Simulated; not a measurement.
**C2H7GeN: a spread of methods and bases**

How do the results and run time of C2H7GeN respond when the settings are drawn wide?

The runs use an electronic-structure code, Gaussian basis; the settings change from run to run.

### 1 The molecule

An earlier PBE0-D4 in a triple-zeta def2 set relaxation fixed the geometry.

SMILES `N=C[CH2][GeH3]`, 11 atoms, charge 0, spin multiplicity 1.

Atoms are counted from 1 here; the program's logs count them from 0.

Bond lengths: N1–C2 1.265 Å, N1–H5 1.023 Å, C2–C3 1.487 Å, C2–H6 1.096 Å, C3–Ge4 1.977 Å, C3–H7 1.093 Å, C3–H8 1.093 Å, Ge4–H9 1.537 Å, Ge4–H10 1.536 Å, Ge4–H11 1.537 Å. Angles: C2–N1–H5 110.7°, N1–C2–C3 128.1°, N1–C2–H6 116.6°, C3–C2–H6 115.3°, C2–C3–Ge4 110.8°, C2–C3–H7 110.9°, C2–C3–H8 111.4°, Ge4–C3–H7 106.7°, Ge4–C3–H8 108.1°, H7–C3–H8 108.8°, C3–Ge4–H9 109.5°, C3–Ge4–H10 109.1°, C3–Ge4–H11 109.2°, H9–Ge4–H10 109.6°, H9–Ge4–H11 109.5°, H10–Ge4–H11 109.9°.

### 2 BLYP/6-31G*

Options: multiplicity 3, D4 dispersion.

The input, in.yaml:

```yaml
crystal:
  periodic: [false, false, false]
  atoms:
    - {symbol: N, position_ang: [0.374317, 2.267434, 0.100144]}
    - {symbol: C, position_ang: [0.178766, 1.167917, 0.694542]}
    - {symbol: C, position_ang: [0.672133, -0.181935, 0.313482]}
    - {symbol: Ge, position_ang: [-0.768104, -1.242458, -0.527789]}
    - {symbol: H, position_ang: [0.972756, 2.135084, -0.718640]}
    - {symbol: H, position_ang: [-0.455157, 1.199657, 1.587613]}
    - {symbol: H, position_ang: [0.999933, -0.739661, 1.194958]}
    - {symbol: H, position_ang: [1.503744, -0.118464, -0.392543]}
    - {symbol: H, position_ang: [-1.982824, -1.295669, 0.412124]}
    - {symbol: H, position_ang: [-1.170958, -0.579685, -1.853424]}
    - {symbol: H, position_ang: [-0.259205, -2.669322, -0.789966]}
basis:
  gaussian: {orbitals: "6-31G*"}
magnetization: {spin_polarized: true, initial_magnetization: 2}
hamiltonian: {xc: {name: BLYP}, dispersion: d4}
```

Started as:

```sh
$ dft run in.yaml --threads 4 --pin off --events-out ev --progress --plain --max-ram 10444MiB
```

What it wrote:

```text
Functional definition: BLYP
  name "BLYP"
  cite "Becke, Phys. Rev. A 38, 3098 (1988) doi:10.1103/PhysRevA.38.3098"
  cite "Lee, Yang & Parr, Phys. Rev. B 37, 785 (1988) doi:10.1103/PhysRevB.37.785"
  parameter beta = 0.0042
  parameter a = 0.04918
  parameter b = 0.132
  parameter c = 0.2533
  parameter d = 0.349
  exchange = b88_x(beta = beta)
  correlation = lyp_c(a = a, b = b, c = c, d = d)
1185 factors; their error is unknown
mean field evaluation 1: about -60162.5045 eV, gradient 6.0e1 eV
mean field evaluation 2: about -59772.8379 eV, gradient 1.9e2 eV
mean field evaluation 4: about -60159.4108 eV, gradient 6.1e1 eV
mean field evaluation 8: about -60182.7963 eV, gradient 1.4e0 eV
mean field evaluation 16: about -60182.7584 eV, gradient 1.0e-2 eV
mean field evaluation 32: about -60182.7306 eV, gradient 2.1e0 eV
mean field -60182.75835040 eV, -2211.6755760384 hartree, gradient 2.1e-5 eV, S^2 2.003049; 5 other end points of the search recorded, 0 dependent functions left out
reference -60182.75868458 eV, -2211.6755883192 hartree; 30, 28 occupied and 64, 66 virtual orbitals, 1185 factors
Total energy: -60183.20954109 eV, -2211.6921569905 hartree
```

Wall time 3.2 s (4 threads of Arm Neoverse V1, shared host).

⟨S²⟩ 2.003.

### 3 RPBE/6-31G*

This run has a grid of angular degree 11, high accuracy.

Changes to in.yaml since step 2:

```diff
@@ -15,4 +15,5 @@
 basis:
-  gaussian: {orbitals: "6-31G*"}
-magnetization: {spin_polarized: true, initial_magnetization: 2}
-hamiltonian: {xc: {name: BLYP}, dispersion: d4}
+  gaussian: {orbitals: "6-31G*", final_grid: {core_spheres: 5, valence_spheres: 4, degree: 11}}
+hamiltonian: {xc: {name: RPBE}}
+accuracy: high
+output: {forces: true}
```

Same command.

What it wrote (excerpt; [...] marks lines left out):

```text
Functional definition: RPBE
  name "RPBE"
  cite "Hammer, Hansen & Nørskov, Phys. Rev. B 59, 7413 (1999) doi:10.1103/PhysRevB.59.7413"
  cite "Perdew, Burke & Ernzerhof, Phys. Rev. Lett. 77, 3865 (1996) doi:10.1103/PhysRevLett.77.3865"
[...]
2116 factors; integrals over basis functions are off by at most 4.7e-9 eV
[...]
mean field -60185.31619007 eV, -2211.7695749127 hartree, gradient 5.3e-8 eV, S^2 0.000000; 0 other end points of the search recorded, 0 dependent functions left out
[...]
reference -60185.31619406 eV, -2211.7695750593 hartree; 29, 29 occupied and 65, 65 virtual orbitals, 2116 factors
Total energy: -60185.31619406 eV, -2211.7695750593 hartree
Atom 0 at     0.374317     2.267434     0.100144 Å, force    -0.099918     1.710042    -0.289427 eV/Å
Atom 1 at     0.178766     1.167917     0.694542 Å, force    -0.212919    -0.799251     0.483560 eV/Å
Atom 2 at     0.672133    -0.181935     0.313482 Å, force    -0.038032    -0.489500    -0.137143 eV/Å
Atom 3 at    -0.768104    -1.242458    -0.527789 Å, force     0.027082    -0.042366    -0.060875 eV/Å
Atom 4 at     0.972756     2.135084    -0.718640 Å, force     0.346519    -0.096414    -0.435586 eV/Å
Atom 5 at    -0.455157     1.199657     1.587613 Å, force    -0.236961     0.028983     0.394428 eV/Å
Atom 6 at     0.999933    -0.739661     1.194958 Å, force     0.230227    -0.177013     0.408276 eV/Å
Atom 7 at     1.503744    -0.118464    -0.392543 Å, force     0.252880     0.036317    -0.215105 eV/Å
Atom 8 at    -1.982824    -1.295669     0.412124 Å, force    -0.226982    -0.012561     0.143732 eV/Å
Atom 9 at    -1.170958    -0.579685    -1.853424 Å, force    -0.105153     0.107200    -0.233628 eV/Å
Atom 10 at    -0.259205    -2.669322    -0.789966 Å, force     0.063258    -0.265437    -0.058232 eV/Å
Dipole moment:     0.186171    -0.447012    -0.027920 e Å
```

It took 2.2 s on 4 threads of Arm Neoverse V1, shared host.

Largest force 1.737 eV/Å, dipole 2.33 D.

### 4 HSE06/aug-cc-pVDZ

This run has D3(BJ) with three-body dispersion, high accuracy.

Changes to in.yaml since step 3:

```diff
@@ -15,4 +15,4 @@
 basis:
-  gaussian: {orbitals: "6-31G*", final_grid: {core_spheres: 5, valence_spheres: 4, degree: 11}}
-hamiltonian: {xc: {name: RPBE}}
+  gaussian: {orbitals: aug-cc-pVDZ}
+hamiltonian: {xc: {name: HSE06}, dispersion: d3bjatm}
 accuracy: high
```

The command is unchanged.

What it wrote (excerpt; [...] marks lines left out):

```text
Functional definition: HSE06
  name "HSE06"
  cite "Heyd, Scuseria & Ernzerhof, J. Chem. Phys. 118, 8207 (2003) doi:10.1063/1.1564060"
  cite "Krukau, Vydrov, Izmaylov & Scuseria, J. Chem. Phys. 125, 224106 (2006) doi:10.1063/1.2404663"
  cite "Heyd & Scuseria, J. Chem. Phys. 120, 7274 (2004) doi:10.1063/1.1668634"
  cite "Ernzerhof & Perdew, J. Chem. Phys. 109, 3313 (1998) doi:10.1063/1.476928"
  cite "Perdew, Burke & Ernzerhof, Phys. Rev. Lett. 77, 3865 (1996) doi:10.1103/PhysRevLett.77.3865"
  parent pbe
[...]
  # The whole range is PBE's own exchange, as in plane waves. The composition of these papers is wPBEh.
[...]
3356 factors; integrals over basis functions are off by at most 4.6e-9 eV
172 factors; integrals over basis functions are off by at most 1.7e-9 eV
[...]
Atom 1 at     0.178766     1.167917     0.694542 Å, force    -0.036690    -0.413325     0.148629 eV/Å
Atom 2 at     0.672133    -0.181935     0.313482 Å, force    -0.109234    -0.030936    -0.046602 eV/Å
Atom 3 at    -0.768104    -1.242458    -0.527789 Å, force    -0.029521    -0.030741    -0.019950 eV/Å
Atom 4 at     0.972756     2.135084    -0.718640 Å, force     0.085644    -0.019965    -0.119657 eV/Å
Atom 5 at    -0.455157     1.199657     1.587613 Å, force    -0.120597     0.015306     0.173004 eV/Å
Atom 6 at     0.999933    -0.739661     1.194958 Å, force     0.065796    -0.105681     0.193530 eV/Å
Atom 7 at     1.503744    -0.118464    -0.392543 Å, force     0.175244     0.021352    -0.150366 eV/Å
Atom 8 at    -1.982824    -1.295669     0.412124 Å, force    -0.046440     0.000305     0.036867 eV/Å
Atom 9 at    -1.170958    -0.579685    -1.853424 Å, force    -0.014458     0.027935    -0.047110 eV/Å
Atom 10 at    -0.259205    -2.669322    -0.789966 Å, force     0.018128    -0.053530    -0.008442 eV/Å
Dipole moment:     0.160909    -0.514765    -0.021286 e Å
```

Run time: 13 s. Hardware: 4 threads of Arm Neoverse V1, shared host; peak memory 0.99 GiB.

Largest force 0.611 eV/Å, dipole 2.59 D.

### 5 BHLYP/6-31G*

Options: D4 dispersion.

Changes to in.yaml since step 4:

```diff
@@ -15,5 +15,3 @@
 basis:
-  gaussian: {orbitals: aug-cc-pVDZ}
-hamiltonian: {xc: {name: HSE06}, dispersion: d3bjatm}
-accuracy: high
-output: {forces: true}
+  gaussian: {orbitals: "6-31G*"}
+hamiltonian: {xc: {name: BHLYP}, dispersion: d4}
```

Launched as before.

What it wrote:

```text
Functional definition: BHLYP
  name "BHLYP"
  cite "Becke, J. Chem. Phys. 98, 1372 (1993) doi:10.1063/1.464304"
  cite "Becke, Phys. Rev. A 38, 3098 (1988) doi:10.1103/PhysRevA.38.3098"
  cite "Lee, Yang & Parr, Phys. Rev. B 37, 785 (1988) doi:10.1103/PhysRevB.37.785"
  parameter a = 0.5
  exchange = (1 - a)*b88_x + a*exact_x
  correlation = lyp_c
960 factors; integrals over basis functions are off by at most 7.1e-4 eV
mean field evaluation 1: about -60180.5350 eV, gradient 4.2e1 eV
mean field evaluation 2: about -60180.7171 eV, gradient 4.2e1 eV
mean field evaluation 4: about -60184.3928 eV, gradient 2.5e0 eV
mean field evaluation 8: about -60184.7591 eV, gradient 2.0e-1 eV
mean field evaluation 16: about -60184.7593 eV, gradient 1.1e-4 eV
mean field -60184.75929497 eV, -2211.7491093952 hartree, gradient 2.0e-5 eV, S^2 0.000000; 0 other end points of the search recorded, 0 dependent functions left out
reference -60184.75945564 eV, -2211.7491152996 hartree; 29, 29 occupied and 65, 65 virtual orbitals, 960 factors
Total energy: -60185.00452918 eV, -2211.7581215859 hartree
```

Run time: 1.4 s. Hardware: 4 threads of Arm Neoverse V1, shared host.

### 6 r2SCAN/6-31G*

Options: finite nuclei.

Changes to in.yaml since step 5:

```diff
@@ -15,3 +15,4 @@
 basis:
-  gaussian: {orbitals: "6-31G*"}
-hamiltonian: {xc: {name: BHLYP}, dispersion: d4}
+  gaussian: {orbitals: "6-31G*", nuclear_model: gaussian}
+hamiltonian: {xc: {name: r2SCAN}}
+output: {forces: true}
```

Launched as before.

What it wrote (excerpt; [...] marks lines left out):

```text
Functional definition: r2SCAN
  name "r2SCAN"
  cite "Furness, Kaplan, Ning, Perdew & Sun, J. Phys. Chem. Lett. 11, 8208 (2020) doi:10.1021/acs.jpclett.0c02405"
  cite "Furness, Kaplan, Ning, Perdew & Sun, J. Phys. Chem. Lett. 11, 9248 (2020) doi:10.1021/acs.jpclett.0c03077"
  parent r2scan
[...]
1185 factors; their error is unknown
[...]
mean field -60184.79829814 eV, -2211.7505427351 hartree, gradient 1.7e-5 eV, S^2 0.000000; 0 other end points of the search recorded, 0 dependent functions left out
[...]
reference -60184.79830862 eV, -2211.7505431201 hartree; 29, 29 occupied and 65, 65 virtual orbitals, 1185 factors
Total energy: -60184.79830862 eV, -2211.7505431201 hartree
Atom 0 at     0.374317     2.267434     0.100144 Å, force    -0.089993     0.909352    -0.123248 eV/Å
Atom 1 at     0.178766     1.167917     0.694542 Å, force    -0.087796    -0.476215     0.220718 eV/Å
Atom 2 at     0.672133    -0.181935     0.313482 Å, force    -0.017982    -0.193190     0.005904 eV/Å
Atom 3 at    -0.768104    -1.242458    -0.527789 Å, force     0.004446     0.004105     0.003873 eV/Å
Atom 4 at     0.972756     2.135084    -0.718640 Å, force     0.153897    -0.100084    -0.197989 eV/Å
Atom 5 at    -0.455157     1.199657     1.587613 Å, force    -0.084499     0.004459     0.117499 eV/Å
Atom 6 at     0.999933    -0.739661     1.194958 Å, force     0.048311    -0.111658     0.111063 eV/Å
Atom 7 at     1.503744    -0.118464    -0.392543 Å, force     0.116905    -0.000804    -0.108143 eV/Å
Atom 8 at    -1.982824    -1.295669     0.412124 Å, force    -0.027807    -0.000909     0.013000 eV/Å
Atom 9 at    -1.170958    -0.579685    -1.853424 Å, force    -0.016356     0.009795    -0.027769 eV/Å
Atom 10 at    -0.259205    -2.669322    -0.789966 Å, force     0.000873    -0.044850    -0.014908 eV/Å
Dipole moment:     0.180694    -0.487946    -0.035357 e Å
```

Run time: 2.1 s. Hardware: 4 threads of Arm Neoverse V1, shared host.

Largest force 0.922 eV/Å, dipole 2.51 D.

(Continued in part 2 of 2.)
